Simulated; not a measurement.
# GeC (singlet): B2PLYP, RKS PBE0 over a scan of the distance Ge1–C2, cc-pVDZ

How well do these functionals follow the top wave-function level for GeC (singlet) over a scan of the distance Ge1–C2?

The runs use an electronic-structure code, Gaussian basis; cc-pVDZ, all electrons in the functionals, frozen cores in the correlation of double hybrids and RPA.

To be run: B2PLYP, RKS PBE0, at 1.524 Å; 1.715 Å; 1.913 Å; 2.123 Å; 2.304 Å; 2.606 Å; 3.129 Å; 3.470 Å; 4.285 Å; 5.287 Å; 6.451 Å.

11 further runs of the same task are left out: 4 for a known fault of the program, 7 that didn't finish.

### Step 1. What is computed

The geometry derives from a PBE0/def2-TZVP stationary point (not a proven minimum). One bond is set to the value named and the two fragments are kept rigid. No spin-orbit coupling is included. The filled d shell of Ge may be among the frozen orbitals whatever the setting's name suggests; the logs give the count.

2 atoms, charge 0, spin multiplicity 1.

Atoms are counted from 1 here; the program's logs count them from 0.

Bond lengths: Ge1–C2 1.913 Å.

No dispersion term is added.

The geometry shown and the zero of energy belong to the point 1.913 Å. The yardstick, FCI, and other wave-function levels (R restricted, U unrestricted, valence and pair active spaces) come from earlier runs.

### Step 2. B2PLYP, 1.524 Å

in.yaml

```yaml
crystal:
  periodic: [false, false, false]
  atoms:
    - {symbol: Ge, position_ang: [0.000000, 0.000000, 0.000000]}
    - {symbol: C, position_ang: [0.000000, 0.000000, 1.524000]}
basis:
  gaussian: {orbitals: cc-pVDZ}
magnetization: {spin_polarized: true, initial_magnetization: 0}
hamiltonian: {xc: {name: B2PLYP}}
correlation: {electrons: outside_noble_gas}
```

On the command line:

```
> dft run in.yaml --threads 1 --pin off --events-out ev --progress --plain --max-ram 4096MiB --backend cpu
```

Log:

```text
Functional definition: B2PLYP
  name "B2PLYP"
  cite "Grimme, J. Chem. Phys. 124, 034108 (2006) doi:10.1063/1.2148954"
  cite "Becke, Phys. Rev. A 38, 3098 (1988) doi:10.1103/PhysRevA.38.3098"
  cite "Lee, Yang & Parr, Phys. Rev. B 37, 785 (1988) doi:10.1103/PhysRevB.37.785"
  parameter a = 0.53
  parameter c = 0.27
  exchange = (1 - a)*b88_x + a*exact_x
  correlation = (1 - c)*lyp_c + c*(mp2_os + mp2_ss)
462 factors; integrals over basis functions are off by at most 1.0e-3 eV
mean field evaluation 1: about -57526.6831 eV, gradient 3.0e1 eV
mean field evaluation 2: about -57526.7452 eV, gradient 3.0e1 eV
mean field evaluation 4: about -57531.9994 eV, gradient 4.6e0 eV
mean field evaluation 8: about -57532.1928 eV, gradient 1.7e-1 eV
mean field evaluation 16: about -57532.1935 eV, gradient 3.2e-5 eV
mean field evaluation 32: about -57532.8925 eV, gradient 2.6e-6 eV
mean field evaluation 64: about -57532.2442 eV, gradient 1.3e-3 eV
mean field evaluation 96: about -57532.8389 eV, gradient 2.3e-1 eV
mean field -57532.89249726 eV, -2114.2948020791 hartree, gradient 4.0e-6 eV, S^2 0.990424; 10 other end points of the search recorded, 0 dependent functions left out
15 core orbitals not correlated: weight in the atoms' cores, before any rotation towards them, 0.992 or more for the frozen orbitals, at most 0.006 for the correlated occupied ones
reference -57532.89259435 eV, -2114.2948056471 hartree; 4, 4 occupied and 22, 22 virtual orbitals, 462 factors
second order -5.76469914 eV of doubles, -0.00000000 eV of singles
Total energy: -57534.44906312 eV, -2114.3520048193 hartree
```

It took 4.8 s on 1 thread of AMD EPYC 7R13, shared host.

From the report: ⟨S²⟩ of the determinant 0.990 (pure singlet: 0.00). The determinant is far from a pure spin state, so its energy mixes those of several spin states (harmless only where they are near-degenerate, as at dissociation).

### Step 3. B2PLYP, 1.715 Å

Edit in.yaml of step 2 so:

```diff
@@ -4,3 +4,3 @@
     - {symbol: Ge, position_ang: [0.000000, 0.000000, 0.000000]}
-    - {symbol: C, position_ang: [0.000000, 0.000000, 1.524000]}
+    - {symbol: C, position_ang: [0.000000, 0.000000, 1.715000]}
 basis:
```

The command is unchanged.

Log (excerpt; [...] marks lines left out):

```text
Functional definition: B2PLYP
  name "B2PLYP"
  cite "Grimme, J. Chem. Phys. 124, 034108 (2006) doi:10.1063/1.2148954"
  cite "Becke, Phys. Rev. A 38, 3098 (1988) doi:10.1103/PhysRevA.38.3098"
  cite "Lee, Yang & Parr, Phys. Rev. B 37, 785 (1988) doi:10.1103/PhysRevB.37.785"
[...]
462 factors; integrals over basis functions are off by at most 8.5e-4 eV
[...]
mean field -57534.34568007 eV, -2114.3482055623 hartree, gradient 2.3e-8 eV, S^2 1.065433; 12 other end points of the search recorded, 0 dependent functions left out
15 core orbitals not correlated: weight in the atoms' cores, before any rotation towards them, 0.997 or more for the frozen orbitals, at most 0.002 for the correlated occupied ones
reference -57534.34577768 eV, -2114.3482091495 hartree; 4, 4 occupied and 22, 22 virtual orbitals, 462 factors
second order -5.70010569 eV of doubles, -0.00000000 eV of singles
Total energy: -57535.88480621 eV, -2114.4047674050 hartree
```

Run time: 9 s. Hardware: 1 thread of AMD EPYC 7R13, shared host.

From the report: ⟨S²⟩ of the determinant 1.065 (pure singlet: 0.00). The determinant is far from a pure spin state, so its energy mixes those of several spin states (harmless only where they are near-degenerate, as at dissociation).

### Step 4. B2PLYP, 1.913 Å

Edit in.yaml of step 3 so:

```diff
@@ -4,3 +4,3 @@
     - {symbol: Ge, position_ang: [0.000000, 0.000000, 0.000000]}
-    - {symbol: C, position_ang: [0.000000, 0.000000, 1.715000]}
+    - {symbol: C, position_ang: [0.000000, 0.000000, 1.912799]}
 basis:
```

Same command.

Log (excerpt; [...] marks lines left out):

```text
Functional definition: B2PLYP
  name "B2PLYP"
  cite "Grimme, J. Chem. Phys. 124, 034108 (2006) doi:10.1063/1.2148954"
  cite "Becke, Phys. Rev. A 38, 3098 (1988) doi:10.1103/PhysRevA.38.3098"
  cite "Lee, Yang & Parr, Phys. Rev. B 37, 785 (1988) doi:10.1103/PhysRevB.37.785"
[...]
462 factors; integrals over basis functions are off by at most 7.1e-4 eV
[...]
mean field -57534.37998937 eV, -2114.3494664060 hartree, gradient 4.0e-6 eV, S^2 1.246575; 12 other end points of the search recorded, 0 dependent functions left out
15 core orbitals not correlated: weight in the atoms' cores, before any rotation towards them, 0.999 or more for the frozen orbitals, at most 0.001 for the correlated occupied ones
reference -57534.38008931 eV, -2114.3494700786 hartree; 4, 4 occupied and 22, 22 virtual orbitals, 462 factors
second order -5.33236588 eV of doubles, -0.00000000 eV of singles
Total energy: -57535.81982810 eV, -2114.4023795032 hartree
```

It took 12 s on 1 thread of AMD EPYC 7R13, shared host.

From the report: ⟨S²⟩ of the determinant 1.247 (pure singlet: 0.00). The determinant is far from a pure spin state, so its energy mixes those of several spin states (harmless only where they are near-degenerate, as at dissociation).

### Step 5. B2PLYP, 2.123 Å

Edit in.yaml of step 4 so:

```diff
@@ -4,3 +4,3 @@
     - {symbol: Ge, position_ang: [0.000000, 0.000000, 0.000000]}
-    - {symbol: C, position_ang: [0.000000, 0.000000, 1.912799]}
+    - {symbol: C, position_ang: [0.000000, 0.000000, 2.123000]}
 basis:
```

Same command.

Log (excerpt; [...] marks lines left out):

```text
Functional definition: B2PLYP
  name "B2PLYP"
  cite "Grimme, J. Chem. Phys. 124, 034108 (2006) doi:10.1063/1.2148954"
  cite "Becke, Phys. Rev. A 38, 3098 (1988) doi:10.1103/PhysRevA.38.3098"
  cite "Lee, Yang & Parr, Phys. Rev. B 37, 785 (1988) doi:10.1103/PhysRevB.37.785"
[...]
462 factors; integrals over basis functions are off by at most 8.1e-4 eV
[...]
mean field -57533.95068401 eV, -2114.3336897248 hartree, gradient 2.3e-6 eV, S^2 1.526165; 13 other end points of the search recorded, 0 dependent functions left out
15 core orbitals not correlated: weight in the atoms' cores, before any rotation towards them, 1.000 or more for the frozen orbitals, at most 0.000 for the correlated occupied ones
reference -57533.95078574 eV, -2114.3336934633 hartree; 4, 4 occupied and 22, 22 virtual orbitals, 462 factors
second order -4.68130002 eV of doubles, -0.00000000 eV of singles
Total energy: -57535.21473674 eV, -2114.3801428060 hartree
```

Run time: 9 s. Hardware: 1 thread of AMD EPYC 7R13, shared host.

From the report: ⟨S²⟩ of the determinant 1.526 (pure singlet: 0.00). The determinant is far from a pure spin state, so its energy mixes those of several spin states (harmless only where they are near-degenerate, as at dissociation).

From 1.913 Å: +58.4 kJ/mol.

### Step 6. B2PLYP, 2.304 Å

Edit in.yaml of step 5 so:

```diff
@@ -4,3 +4,3 @@
     - {symbol: Ge, position_ang: [0.000000, 0.000000, 0.000000]}
-    - {symbol: C, position_ang: [0.000000, 0.000000, 2.123000]}
+    - {symbol: C, position_ang: [0.000000, 0.000000, 2.304000]}
 basis:
```

The command is unchanged.

Log (excerpt; [...] marks lines left out):

```text
Functional definition: B2PLYP
  name "B2PLYP"
  cite "Grimme, J. Chem. Phys. 124, 034108 (2006) doi:10.1063/1.2148954"
  cite "Becke, Phys. Rev. A 38, 3098 (1988) doi:10.1103/PhysRevA.38.3098"
  cite "Lee, Yang & Parr, Phys. Rev. B 37, 785 (1988) doi:10.1103/PhysRevB.37.785"
[...]
462 factors; integrals over basis functions are off by at most 9.4e-4 eV
[...]
mean field -57533.49721932 eV, -2114.3170252049 hartree, gradient 2.2e-6 eV, S^2 1.640424; 17 other end points of the search recorded, 0 dependent functions left out
15 core orbitals not correlated: weight in the atoms' cores, before any rotation towards them, 1.000 or more for the frozen orbitals, at most 0.000 for the correlated occupied ones
reference -57533.49732191 eV, -2114.3170289750 hartree; 4, 4 occupied and 22, 22 virtual orbitals, 462 factors
second order -4.44614135 eV of doubles, -0.00000000 eV of singles
Total energy: -57534.69778007 eV, -2114.3611449989 hartree
```

Run time: 12 s. Hardware: 1 thread of AMD EPYC 7R13, shared host.

From the report: ⟨S²⟩ of the determinant 1.640 (pure singlet: 0.00). The determinant is far from a pure spin state, so its energy mixes those of several spin states (harmless only where they are near-degenerate, as at dissociation).

From 1.913 Å: +108.3 kJ/mol.

### Step 7. B2PLYP, 2.606 Å

Edit in.yaml of step 6 so:

```diff
@@ -4,3 +4,3 @@
     - {symbol: Ge, position_ang: [0.000000, 0.000000, 0.000000]}
-    - {symbol: C, position_ang: [0.000000, 0.000000, 2.304000]}
+    - {symbol: C, position_ang: [0.000000, 0.000000, 2.606000]}
 basis:
```

Launched as before.

Log (excerpt; [...] marks lines left out):

```text
Functional definition: B2PLYP
  name "B2PLYP"
  cite "Grimme, J. Chem. Phys. 124, 034108 (2006) doi:10.1063/1.2148954"
  cite "Becke, Phys. Rev. A 38, 3098 (1988) doi:10.1103/PhysRevA.38.3098"
  cite "Lee, Yang & Parr, Phys. Rev. B 37, 785 (1988) doi:10.1103/PhysRevB.37.785"
[...]
462 factors; integrals over basis functions are off by at most 7.3e-4 eV
[...]
mean field -57532.79865131 eV, -2114.2913533042 hartree, gradient 2.8e-6 eV, S^2 1.760015; 17 other end points of the search recorded, 0 dependent functions left out
15 core orbitals not correlated: weight in the atoms' cores, before any rotation towards them, 1.000 or more for the frozen orbitals, at most 0.000 for the correlated occupied ones
reference -57532.79875782 eV, -2114.2913572184 hartree; 4, 4 occupied and 22, 22 virtual orbitals, 462 factors
second order -4.13717765 eV of doubles, -0.00000000 eV of singles
Total energy: -57533.91579579 eV, -2114.3324076064 hartree
```

It took 16 s on 1 thread of AMD EPYC 7R13, shared host.

From the report: ⟨S²⟩ of the determinant 1.760 (pure singlet: 0.00). The determinant is far from a pure spin state, so its energy mixes those of several spin states (harmless only where they are near-degenerate, as at dissociation).

From 1.913 Å: +183.7 kJ/mol.

### Step 8. B2PLYP, 3.129 Å

Edit in.yaml of step 7 so:

```diff
@@ -4,3 +4,3 @@
     - {symbol: Ge, position_ang: [0.000000, 0.000000, 0.000000]}
-    - {symbol: C, position_ang: [0.000000, 0.000000, 2.606000]}
+    - {symbol: C, position_ang: [0.000000, 0.000000, 3.129000]}
 basis:
```

The command is unchanged.

Log (excerpt; [...] marks lines left out):

```text
Functional definition: B2PLYP
  name "B2PLYP"
  cite "Grimme, J. Chem. Phys. 124, 034108 (2006) doi:10.1063/1.2148954"
  cite "Becke, Phys. Rev. A 38, 3098 (1988) doi:10.1103/PhysRevA.38.3098"
  cite "Lee, Yang & Parr, Phys. Rev. B 37, 785 (1988) doi:10.1103/PhysRevB.37.785"
[...]
462 factors; integrals over basis functions are off by at most 3.7e-4 eV
[...]
mean field -57532.23584064 eV, -2114.2706703933 hartree, gradient 2.0e-7 eV, S^2 1.939906; 16 other end points of the search recorded, 0 dependent functions left out
15 core orbitals not correlated: weight in the atoms' cores, before any rotation towards them, 1.000 or more for the frozen orbitals, at most 0.000 for the correlated occupied ones
reference -57532.23595338 eV, -2114.2706745366 hartree; 4, 4 occupied and 22, 22 virtual orbitals, 462 factors
second order -3.42474838 eV of doubles, -0.00000000 eV of singles
Total energy: -57533.16063544 eV, -2114.3046559757 hartree
```

It took 20 s on 1 thread of AMD EPYC 7R13, shared host.

From the report: ⟨S²⟩ of the determinant 1.940 (pure singlet: 0.00). The determinant is far from a pure spin state, so its energy mixes those of several spin states (harmless only where they are near-degenerate, as at dissociation).

From 1.913 Å: +256.6 kJ/mol.

### Step 9. B2PLYP, 3.470 Å

Edit in.yaml of step 8 so:

```diff
@@ -4,3 +4,3 @@
     - {symbol: Ge, position_ang: [0.000000, 0.000000, 0.000000]}
-    - {symbol: C, position_ang: [0.000000, 0.000000, 3.129000]}
+    - {symbol: C, position_ang: [0.000000, 0.000000, 3.470000]}
 basis:
```

Launched as before.

Log (excerpt; [...] marks lines left out):

```text
Functional definition: B2PLYP
  name "B2PLYP"
  cite "Grimme, J. Chem. Phys. 124, 034108 (2006) doi:10.1063/1.2148954"
  cite "Becke, Phys. Rev. A 38, 3098 (1988) doi:10.1103/PhysRevA.38.3098"
  cite "Lee, Yang & Parr, Phys. Rev. B 37, 785 (1988) doi:10.1103/PhysRevB.37.785"
[...]
462 factors; integrals over basis functions are off by at most 4.3e-4 eV
[...]
mean field -57532.11684799 eV, -2114.2662974943 hartree, gradient 1.4e-7 eV, S^2 1.983234; 12 other end points of the search recorded, 0 dependent functions left out
15 core orbitals not correlated: weight in the atoms' cores, before any rotation towards them, 1.000 or more for the frozen orbitals, at most 0.000 for the correlated occupied ones
reference -57532.11696235 eV, -2114.2663016969 hartree; 4, 4 occupied and 22, 22 virtual orbitals, 462 factors
second order -3.27599661 eV of doubles, -0.00000000 eV of singles
Total energy: -57533.00148144 eV, -2114.2988071737 hartree
```

It took 23 s on 1 thread of AMD EPYC 7R13, shared host.

From the report: ⟨S²⟩ of the determinant 1.983 (pure singlet: 0.00). The determinant is far from a pure spin state, so its energy mixes those of several spin states (harmless only where they are near-degenerate, as at dissociation).

From 1.913 Å: +271.9 kJ/mol.

### Step 10. B2PLYP, 4.285 Å

Edit in.yaml of step 9 so:

```diff
@@ -4,3 +4,3 @@
     - {symbol: Ge, position_ang: [0.000000, 0.000000, 0.000000]}
-    - {symbol: C, position_ang: [0.000000, 0.000000, 3.470000]}
+    - {symbol: C, position_ang: [0.000000, 0.000000, 4.285000]}
 basis:
```

The command is unchanged.

Log (excerpt; [...] marks lines left out):

```text
Functional definition: B2PLYP
  name "B2PLYP"
  cite "Grimme, J. Chem. Phys. 124, 034108 (2006) doi:10.1063/1.2148954"
  cite "Becke, Phys. Rev. A 38, 3098 (1988) doi:10.1103/PhysRevA.38.3098"
  cite "Lee, Yang & Parr, Phys. Rev. B 37, 785 (1988) doi:10.1103/PhysRevB.37.785"
[...]
462 factors; integrals over basis functions are off by at most 3.2e-4 eV
[...]
mean field -57532.02023539 eV, -2114.2627470465 hartree, gradient 8.2e-10 eV, S^2 2.007175; 16 other end points of the search recorded, 0 dependent functions left out
15 core orbitals not correlated: weight in the atoms' cores, before any rotation towards them, 1.000 or more for the frozen orbitals, at most 0.000 for the correlated occupied ones
reference -57532.02035813 eV, -2114.2627515573 hartree; 4, 4 occupied and 22, 22 virtual orbitals, 462 factors
second order -3.17287217 eV of doubles, -0.00000000 eV of singles
Total energy: -57532.87703362 eV, -2114.2942338007 hartree
```

Run time: 39 s. Hardware: 1 thread of AMD EPYC 7R13, shared host.

From the report: ⟨S²⟩ of the determinant 2.007 (pure singlet: 0.00). The determinant is far from a pure spin state, so its energy mixes those of several spin states (harmless only where they are near-degenerate, as at dissociation).

From 1.913 Å: +283.9 kJ/mol.

### Step 11. B2PLYP, 5.287 Å

Edit in.yaml of step 10 so:

```diff
@@ -4,3 +4,3 @@
     - {symbol: Ge, position_ang: [0.000000, 0.000000, 0.000000]}
-    - {symbol: C, position_ang: [0.000000, 0.000000, 4.285000]}
+    - {symbol: C, position_ang: [0.000000, 0.000000, 5.287000]}
 basis:
```

Launched as before.

Log (excerpt; [...] marks lines left out):

```text
Functional definition: B2PLYP
  name "B2PLYP"
  cite "Grimme, J. Chem. Phys. 124, 034108 (2006) doi:10.1063/1.2148954"
  cite "Becke, Phys. Rev. A 38, 3098 (1988) doi:10.1103/PhysRevA.38.3098"
  cite "Lee, Yang & Parr, Phys. Rev. B 37, 785 (1988) doi:10.1103/PhysRevB.37.785"
[...]
462 factors; integrals over basis functions are off by at most 3.1e-4 eV
[...]
mean field -57531.99565800 eV, -2114.2618438444 hartree, gradient 4.4e-8 eV, S^2 2.007609; 15 other end points of the search recorded, 0 dependent functions left out
15 core orbitals not correlated: weight in the atoms' cores, before any rotation towards them, 1.000 or more for the frozen orbitals, at most 0.000 for the correlated occupied ones
reference -57531.99578460 eV, -2114.2618484965 hartree; 4, 4 occupied and 22, 22 virtual orbitals, 462 factors
second order -3.15297979 eV of doubles, -0.00000000 eV of singles
Total energy: -57532.84708914 eV, -2114.2931333615 hartree
```

Run time: 52 s. Hardware: 1 thread of AMD EPYC 7R13, shared host.

From the report: ⟨S²⟩ of the determinant 2.008 (pure singlet: 0.00). The determinant is far from a pure spin state, so its energy mixes those of several spin states (harmless only where they are near-degenerate, as at dissociation).

From 1.913 Å: +286.8 kJ/mol.

### Step 12. B2PLYP, 6.451 Å

Edit in.yaml of step 11 so:

```diff
@@ -4,3 +4,3 @@
     - {symbol: Ge, position_ang: [0.000000, 0.000000, 0.000000]}
-    - {symbol: C, position_ang: [0.000000, 0.000000, 5.287000]}
+    - {symbol: C, position_ang: [0.000000, 0.000000, 6.451000]}
 basis:
```

Launched as before.

Log (excerpt; [...] marks lines left out):

```text
Functional definition: B2PLYP
  name "B2PLYP"
  cite "Grimme, J. Chem. Phys. 124, 034108 (2006) doi:10.1063/1.2148954"
  cite "Becke, Phys. Rev. A 38, 3098 (1988) doi:10.1103/PhysRevA.38.3098"
  cite "Lee, Yang & Parr, Phys. Rev. B 37, 785 (1988) doi:10.1103/PhysRevB.37.785"
[...]
462 factors; integrals over basis functions are off by at most 1.9e-4 eV
[...]
mean field -57531.99088361 eV, -2114.2616683886 hartree, gradient 2.5e-10 eV, S^2 2.007634; 15 other end points of the search recorded, 0 dependent functions left out
15 core orbitals not correlated: weight in the atoms' cores, before any rotation towards them, 1.000 or more for the frozen orbitals, at most 0.000 for the correlated occupied ones
reference -57531.99103048 eV, -2114.2616737861 hartree; 4, 4 occupied and 22, 22 virtual orbitals, 462 factors
second order -3.15035905 eV of doubles, -0.00000000 eV of singles
Total energy: -57532.84162743 eV, -2114.2929326472 hartree
```

It took 61 s on 1 thread of AMD EPYC 7R13, shared host.

From the report: ⟨S²⟩ of the determinant 2.008 (pure singlet: 0.00). The determinant is far from a pure spin state, so its energy mixes those of several spin states (harmless only where they are near-degenerate, as at dissociation).

From 1.913 Å: +287.4 kJ/mol.

### Step 13. RKS PBE0, 1.524 Å

in.yaml

```yaml
crystal:
  periodic: [false, false, false]
  atoms:
    - {symbol: Ge, position_ang: [0.000000, 0.000000, 0.000000]}
    - {symbol: C, position_ang: [0.000000, 0.000000, 1.524000]}
basis:
  gaussian: {orbitals: cc-pVDZ}
hamiltonian: {xc: {name: PBE0}}
```

The command is unchanged.

Log:

```text
Functional definition: PBE0
  name "PBE0"
  cite "Adamo & Barone, J. Chem. Phys. 110, 6158 (1999) doi:10.1063/1.478522"
  cite "Perdew, Burke & Ernzerhof, Phys. Rev. Lett. 77, 3865 (1996) doi:10.1103/PhysRevLett.77.3865"
  parent pbe
  parameter a = 0.25
  parameter kappa = 0.804
  parameter beta = 0.06672455060314922
  exchange = (1 - a)*pbe_x(kappa = kappa, mu = beta*pi^2/3) + a*exact_x
  correlation = pbe_c(beta = beta)
462 factors; integrals over basis functions are off by at most 1.0e-3 eV
mean field evaluation 1: about -57527.9468 eV, gradient 5.9e1 eV
mean field evaluation 2: about -57474.2782 eV, gradient 1.1e2 eV
mean field evaluation 4: about -57537.8323 eV, gradient 7.4e0 eV
mean field evaluation 8: about -57538.0338 eV, gradient 2.3e-1 eV
mean field evaluation 16: about -57537.0226 eV, gradient 7.4e0 eV
mean field -57538.03392359 eV, -2114.4837460120 hartree, gradient 1.6e-5 eV, S^2 0.000000; 1 other end points of the search recorded, 0 dependent functions left out
reference -57538.03393973 eV, -2114.4837466048 hartree; 19, 19 occupied and 22, 22 virtual orbitals, 462 factors
Total energy: -57538.03393973 eV, -2114.4837466048 hartree
```

It took 0.7 s on 1 thread of AMD EPYC 7R13, shared host.

### Step 14. RKS PBE0, 1.715 Å

in.yaml

```yaml
crystal:
  periodic: [false, false, false]
  atoms:
    - {symbol: Ge, position_ang: [0.000000, 0.000000, 0.000000]}
    - {symbol: C, position_ang: [0.000000, 0.000000, 1.715000]}
basis:
  gaussian: {orbitals: cc-pVDZ}
hamiltonian: {xc: {name: PBE0}}
```

Launched as before.

Log:

```text
Functional definition: PBE0
  name "PBE0"
  cite "Adamo & Barone, J. Chem. Phys. 110, 6158 (1999) doi:10.1063/1.478522"
  cite "Perdew, Burke & Ernzerhof, Phys. Rev. Lett. 77, 3865 (1996) doi:10.1103/PhysRevLett.77.3865"
  parent pbe
  parameter a = 0.25
  parameter kappa = 0.804
  parameter beta = 0.06672455060314922
  exchange = (1 - a)*pbe_x(kappa = kappa, mu = beta*pi^2/3) + a*exact_x
  correlation = pbe_c(beta = beta)
462 factors; integrals over basis functions are off by at most 8.5e-4 eV
mean field evaluation 1: about -57531.0956 eV, gradient 5.1e1 eV
mean field evaluation 2: about -57477.3442 eV, gradient 1.1e2 eV
mean field evaluation 4: about -57538.7589 eV, gradient 5.9e0 eV
mean field evaluation 8: about -57538.8889 eV, gradient 8.8e-2 eV
mean field evaluation 16: about -57538.8889 eV, gradient 2.5e-5 eV
mean field -57538.88891125 eV, -2114.5151662289 hartree, gradient 5.8e-6 eV, S^2 0.000000; 1 other end points of the search recorded, 0 dependent functions left out
reference -57538.88892751 eV, -2114.5151668263 hartree; 19, 19 occupied and 22, 22 virtual orbitals, 462 factors
Total energy: -57538.88892751 eV, -2114.5151668263 hartree
```

Wall time 1 s (1 thread of AMD EPYC 7R13, shared host).

(Continued in part 2 of 2.)
